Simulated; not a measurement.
# BGeN (singlet): the correlation ladder, cc-pVDZ, part 2 of 2

Gaussian basis; cc-pVDZ, core rule «outside noble gas», up to 16 orbitals frozen. The steps go on from the part before.

### Step 6. CISD

Contents of in.yaml:

```yaml
crystal:
  periodic: [false, false, false]
  atoms:
    - {symbol: B, position_ang: [0.000000, 0.000000, -1.444600]}
    - {symbol: N, position_ang: [0.000000, 0.000000, -0.177700]}
    - {symbol: Ge, position_ang: [0.000000, 0.000000, 1.622300]}
basis:
  gaussian: {orbitals: cc-pVDZ}
correlation: {active_space: {ras: {orbitals: [6, 0, 33], electrons: 12, max_holes: 2, max_particles: 2}, fixed_orbitals: true}}
```

Command:

```sh
$ dft run in.yaml --threads 1 --pin off --events-out ev --progress --plain --max-ram 2393MiB
```

The log of the run:

```text
Functional definition: HF
  name "HF"
  cite "Fock, Z. Phys. 61, 126 (1930) doi:10.1007/BF01340294"
  parent pbe
  exchange = exact_x
  correlation = 0
598 factors; integrals over basis functions are off by at most 1.2e-3 eV
mean field evaluation 1: about -58618.8114 eV, gradient 4.3e1 eV
mean field evaluation 2: about -58618.8899 eV, gradient 4.3e1 eV
mean field evaluation 4: about -58623.8304 eV, gradient 3.7e0 eV
mean field evaluation 8: about -58623.9090 eV, gradient 1.7e-1 eV
mean field -58623.90914800 eV, -2154.3889244764 hartree, gradient 2.8e-6 eV, S^2 0.000000; 0 other end points of the search recorded, 0 dependent functions left out
reference -58623.90914800 eV, -2154.3889244764 hartree; 22, 22 occupied and 33, 33 virtual orbitals, 598 factors
state -58631.59118432 eV, -2154.6712341039 hartree
Total energy: -58631.59118432 eV, -2154.6712341039 hartree
```

It took 2.5 s on 1 thread of Arm Neoverse N1, shared host.

From the report: 15,103 determinants.

### Step 7. CCSDT(Q) on RHF

in.yaml, as its differences from that of step 6:

```diff
@@ -8,2 +8,3 @@
   gaussian: {orbitals: cc-pVDZ}
-correlation: {active_space: {ras: {orbitals: [6, 0, 33], electrons: 12, max_holes: 2, max_particles: 2}, fixed_orbitals: true}}
+magnetization: {spin_polarized: false}
+correlation: {method: ccsdt_q, electrons: outside_noble_gas}
```

The command is unchanged.

The log of the run:

```text
Functional definition: HF
  name "HF"
  cite "Fock, Z. Phys. 61, 126 (1930) doi:10.1007/BF01340294"
  parent pbe
  exchange = exact_x
  correlation = 0
1042 factors; integrals over basis functions are off by at most 2.6e-7 eV
mean field evaluation 1: about -58618.7512 eV, gradient 4.3e1 eV
mean field evaluation 2: about -58618.9016 eV, gradient 4.3e1 eV
mean field evaluation 4: about -58623.8249 eV, gradient 3.7e0 eV
mean field evaluation 8: about -58623.9091 eV, gradient 2.1e-1 eV
mean field evaluation 16: about -58623.9093 eV, gradient 1.5e-6 eV
mean field -58623.90929905 eV, -2154.3889300273 hartree, gradient 1.5e-6 eV, S^2 0.000000; 0 other end points of the search recorded, 0 dependent functions left out
16 core orbitals not correlated: weight in the atoms' cores, before any rotation towards them, 0.998 or more for the frozen orbitals, at most 0.001 for the correlated occupied ones
reference -58623.90929905 eV, -2154.3889300273 hartree; 6, 6 occupied and 33, 33 virtual orbitals, 1042 factors
second order -8.09513931 eV of doubles, -0.00000000 eV of singles
cycle   1  -8.04825016 eV  change    4.7e-2 eV  update   1.6e-1
cycle   2  -8.60355740 eV  change   -5.6e-1 eV  update   1.3e-1
cycle   3  -9.09715099 eV  change   -4.9e-1 eV  update   4.8e-2
cycle   4  -9.11163743 eV  change   -1.4e-2 eV  update   2.1e-2
cycle   5  -9.09123012 eV  change    2.0e-2 eV  update   1.1e-2
cycle   6  -9.09979416 eV  change   -8.6e-3 eV  update   4.6e-3
cycle   7  -9.10464468 eV  change   -4.9e-3 eV  update   1.7e-3
cycle   8  -9.10536128 eV  change   -7.2e-4 eV  update   1.2e-3
cycle   9  -9.10425854 eV  change    1.1e-3 eV  update   2.9e-4
cycle  10  -9.10433229 eV  change   -7.4e-5 eV  update   1.8e-4
cycle  11  -9.10420715 eV  change    1.3e-4 eV  update   8.4e-5
cycle  12  -9.10416635 eV  change    4.1e-5 eV  update   3.9e-5
cycle  13  -9.10418213 eV  change   -1.6e-5 eV  update   2.5e-5
cycle  14  -9.10418541 eV  change   -3.3e-6 eV  update   1.2e-5
cycle  15  -9.10418175 eV  change    3.7e-6 eV  update   5.1e-6
cycle  16  -9.10417871 eV  change    3.0e-6 eV  update   2.6e-6
cycle  17  -9.10417968 eV  change   -9.7e-7 eV  update   1.4e-6
cycle  18  -9.10418032 eV  change   -6.4e-7 eV  update   7.7e-7
perturbative correction -0.06009359 eV, -0.0022083988 hartree
Total energy: -58633.07357297 eV, -2154.7257108819 hartree
```

Run time: 15 s. Hardware: 1 thread of Arm Neoverse N1, shared host.

From the report: correlation -9.1643 eV; T1 0.031; largest double amplitude 0.08.

### Step 8. CCSDT(Q) on UHF

in.yaml, as its differences from that of step 7:

```diff
@@ -8,3 +8,3 @@
   gaussian: {orbitals: cc-pVDZ}
-magnetization: {spin_polarized: false}
+magnetization: {spin_polarized: true, initial_magnetization: 0}
 correlation: {method: ccsdt_q, electrons: outside_noble_gas}
```

The command is unchanged.

The log of the run:

```text
Functional definition: HF
  name "HF"
  cite "Fock, Z. Phys. 61, 126 (1930) doi:10.1007/BF01340294"
  parent pbe
  exchange = exact_x
  correlation = 0
1042 factors; integrals over basis functions are off by at most 2.6e-7 eV
mean field evaluation 1: about -58618.8374 eV, gradient 3.0e1 eV
mean field evaluation 2: about -58618.8905 eV, gradient 3.0e1 eV
mean field evaluation 4: about -58623.8391 eV, gradient 2.6e0 eV
mean field evaluation 8: about -58623.9091 eV, gradient 1.2e-1 eV
mean field evaluation 16: about -58617.3531 eV, gradient 3.6e1 eV
mean field evaluation 32: about -58624.2450 eV, gradient 3.1e-4 eV
mean field evaluation 64: about -58624.2450 eV, gradient 6.5e-3 eV
mean field evaluation 96: about -58623.9093 eV, gradient 3.4e-6 eV
mean field evaluation 128: about -58617.1225 eV, gradient 2.2e1 eV
mean field evaluation 160: about -58622.1729 eV, gradient 6.0e0 eV
mean field evaluation 192: about -58620.5354 eV, gradient 1.3e1 eV
mean field evaluation 224: about -58621.0889 eV, gradient 1.2e1 eV
mean field evaluation 256: about -58619.8918 eV, gradient 7.8e0 eV
mean field evaluation 288: about -58623.9093 eV, gradient 2.1e-3 eV
mean field evaluation 320: about -58621.7696 eV, gradient 1.2e0 eV
mean field evaluation 352: about -58624.1956 eV, gradient 5.8e-1 eV
mean field evaluation 384: about -58624.2393 eV, gradient 2.6e-1 eV
mean field evaluation 416: about -58620.9029 eV, gradient 1.2e1 eV
mean field evaluation 448: about -58620.1356 eV, gradient 8.1e-1 eV
mean field evaluation 480: about -58620.1669 eV, gradient 2.8e-3 eV
mean field evaluation 512: about -58620.1796 eV, gradient 1.3e1 eV
mean field evaluation 544: about -58621.6217 eV, gradient 4.4e0 eV
mean field evaluation 576: about -58620.1489 eV, gradient 6.9e0 eV
mean field evaluation 608: about -58624.2450 eV, gradient 3.0e-2 eV
mean field evaluation 640: about -58619.6914 eV, gradient 3.4e0 eV
mean field evaluation 672: about -58619.8991 eV, gradient 6.3e0 eV
mean field evaluation 704: about -58619.2247 eV, gradient 7.7e-3 eV
mean field evaluation 736: about -58619.2247 eV, gradient 6.6e-4 eV
mean field evaluation 768: about -58618.6086 eV, gradient 7.7e-4 eV
mean field evaluation 800: about -58617.1232 eV, gradient 4.3e-1 eV
mean field evaluation 832: about -58617.1358 eV, gradient 7.2e-3 eV
mean field -58624.24504950 eV, -2154.4012686286 hartree, gradient 8.7e-6 eV, S^2 1.050147; 11 other end points of the search recorded, 0 dependent functions left out
determinant -58624.24504950 eV, -2154.4012686286 hartree, with singles and doubles -58632.05326791 eV, -2154.6882153627 hartree
determinant -58623.90929905 eV, -2154.3889300273 hartree, with singles and doubles -58632.51009708 eV, -2154.7050035249 hartree
determinant -58621.81468058 eV, -2154.3119542182 hartree, with singles and doubles -58629.13345369 eV, -2154.5809141691 hartree
determinant -58620.16685308 eV, -2154.2513976744 hartree, with singles and doubles -58626.94001821 eV, -2154.5003069019 hartree
determinant -58624.24504950 eV, -2154.4012686286 hartree, with singles and doubles -58632.06082343 eV, -2154.6884930228 hartree
determinant -58623.90929905 eV, -2154.3889300273 hartree, with singles and doubles -58632.50974173 eV, -2154.7049904662 hartree
16 core orbitals not correlated: weight in the atoms' cores, before any rotation towards them, 0.998 or more for the frozen orbitals, at most 0.001 for the correlated occupied ones
reference -58623.90929905 eV, -2154.3889300273 hartree; 6, 6 occupied and 33, 33 virtual orbitals, 1042 factors
second order -8.09513928 eV of doubles, -0.00000000 eV of singles
cycle   1  -8.04825021 eV  change    4.7e-2 eV  update   1.6e-1
cycle   2  -8.58471956 eV  change   -5.4e-1 eV  update   1.3e-1
cycle   3  -9.06379672 eV  change   -4.8e-1 eV  update   4.6e-2
cycle   4  -9.11605397 eV  change   -5.2e-2 eV  update   1.9e-2
cycle   5  -9.09449266 eV  change    2.2e-2 eV  update   1.1e-2
cycle   6  -9.09999933 eV  change   -5.5e-3 eV  update   4.6e-3
cycle   7  -9.10419642 eV  change   -4.2e-3 eV  update   1.7e-3
cycle   8  -9.10512609 eV  change   -9.3e-4 eV  update   1.2e-3
cycle   9  -9.10435008 eV  change    7.8e-4 eV  update   3.0e-4
cycle  10  -9.10431518 eV  change    3.5e-5 eV  update   1.7e-4
cycle  11  -9.10420355 eV  change    1.1e-4 eV  update   8.3e-5
cycle  12  -9.10421197 eV  change   -8.4e-6 eV  update   4.0e-5
cycle  13  -9.10419072 eV  change    2.1e-5 eV  update   2.7e-5
cycle  14  -9.10419180 eV  change   -1.1e-6 eV  update   1.2e-5
cycle  15  -9.10418308 eV  change    8.7e-6 eV  update   5.2e-6
cycle  16  -9.10417933 eV  change    3.7e-6 eV  update   2.8e-6
cycle  17  -9.10417942 eV  change   -9.2e-8 eV  update   1.4e-6
perturbative correction -0.06009361 eV, -0.0022083994 hartree
Total energy: -58633.07357209 eV, -2154.7257108496 hartree
```

It took 77 s on 1 thread of Arm Neoverse N1, shared host; peak memory 0.44 GiB.

From the report: ⟨S²⟩ of the determinant 0.000 (pure singlet: 0.00); correlation -9.1643 eV; T1 0.031; largest double amplitude 0.08.

### Step 9. All levels against the top one

No level here is safe as a reference; RCCSDT(Q) serves as a yardstick only. Rows without a time are mean-field rows or come out of runs for another level: lower rungs of the coupled-cluster runs, or the Hartree-Fock search.

Differences are taken before rounding.

| method | energy from the lowest RHF (kcal/mol) | from RCCSDT(Q) (kcal/mol) | time |
| --- | --- | --- | --- |
| RHF | 0.00 | +211.34 |  |
| UHF | -7.74 | +203.59 | 6.5 s |
| RMP2 | -186.68 | +24.66 |  |
| RCCSD | -198.33 | +13.01 |  |
| RCCSD(T) | -209.49 | +1.84 | 1.6 s |
| BCCD(T) | -209.63 | +1.71 | 1.8 s |
| RCCSDT | -209.95 | +1.39 |  |
| RCCSDT(Q) | -211.34 | 0 | 15 s |

Not comparable, so not listed: CCSD(T) on UHF; CISD; CCSDT(Q) on UHF (they don't share determinant, frozen orbitals or solution with the rows shown, or repeat one).

### Step 10. Outcome

What follows sums up all 2 parts.

```
                     quantity            value
RCCSDT(Q) from the RHF energy       -9.1644 eV
          RMP2 from RCCSDT(Q)  +24.66 kcal/mol
         RCCSD from RCCSDT(Q)  +13.01 kcal/mol
      RCCSD(T) from RCCSDT(Q)   +1.84 kcal/mol
                T1 diagnostic            0.029
```

What this shows: RCCSD(T) misses by +1.84 kcal/mol, 0.9 % of the correlation energy. 
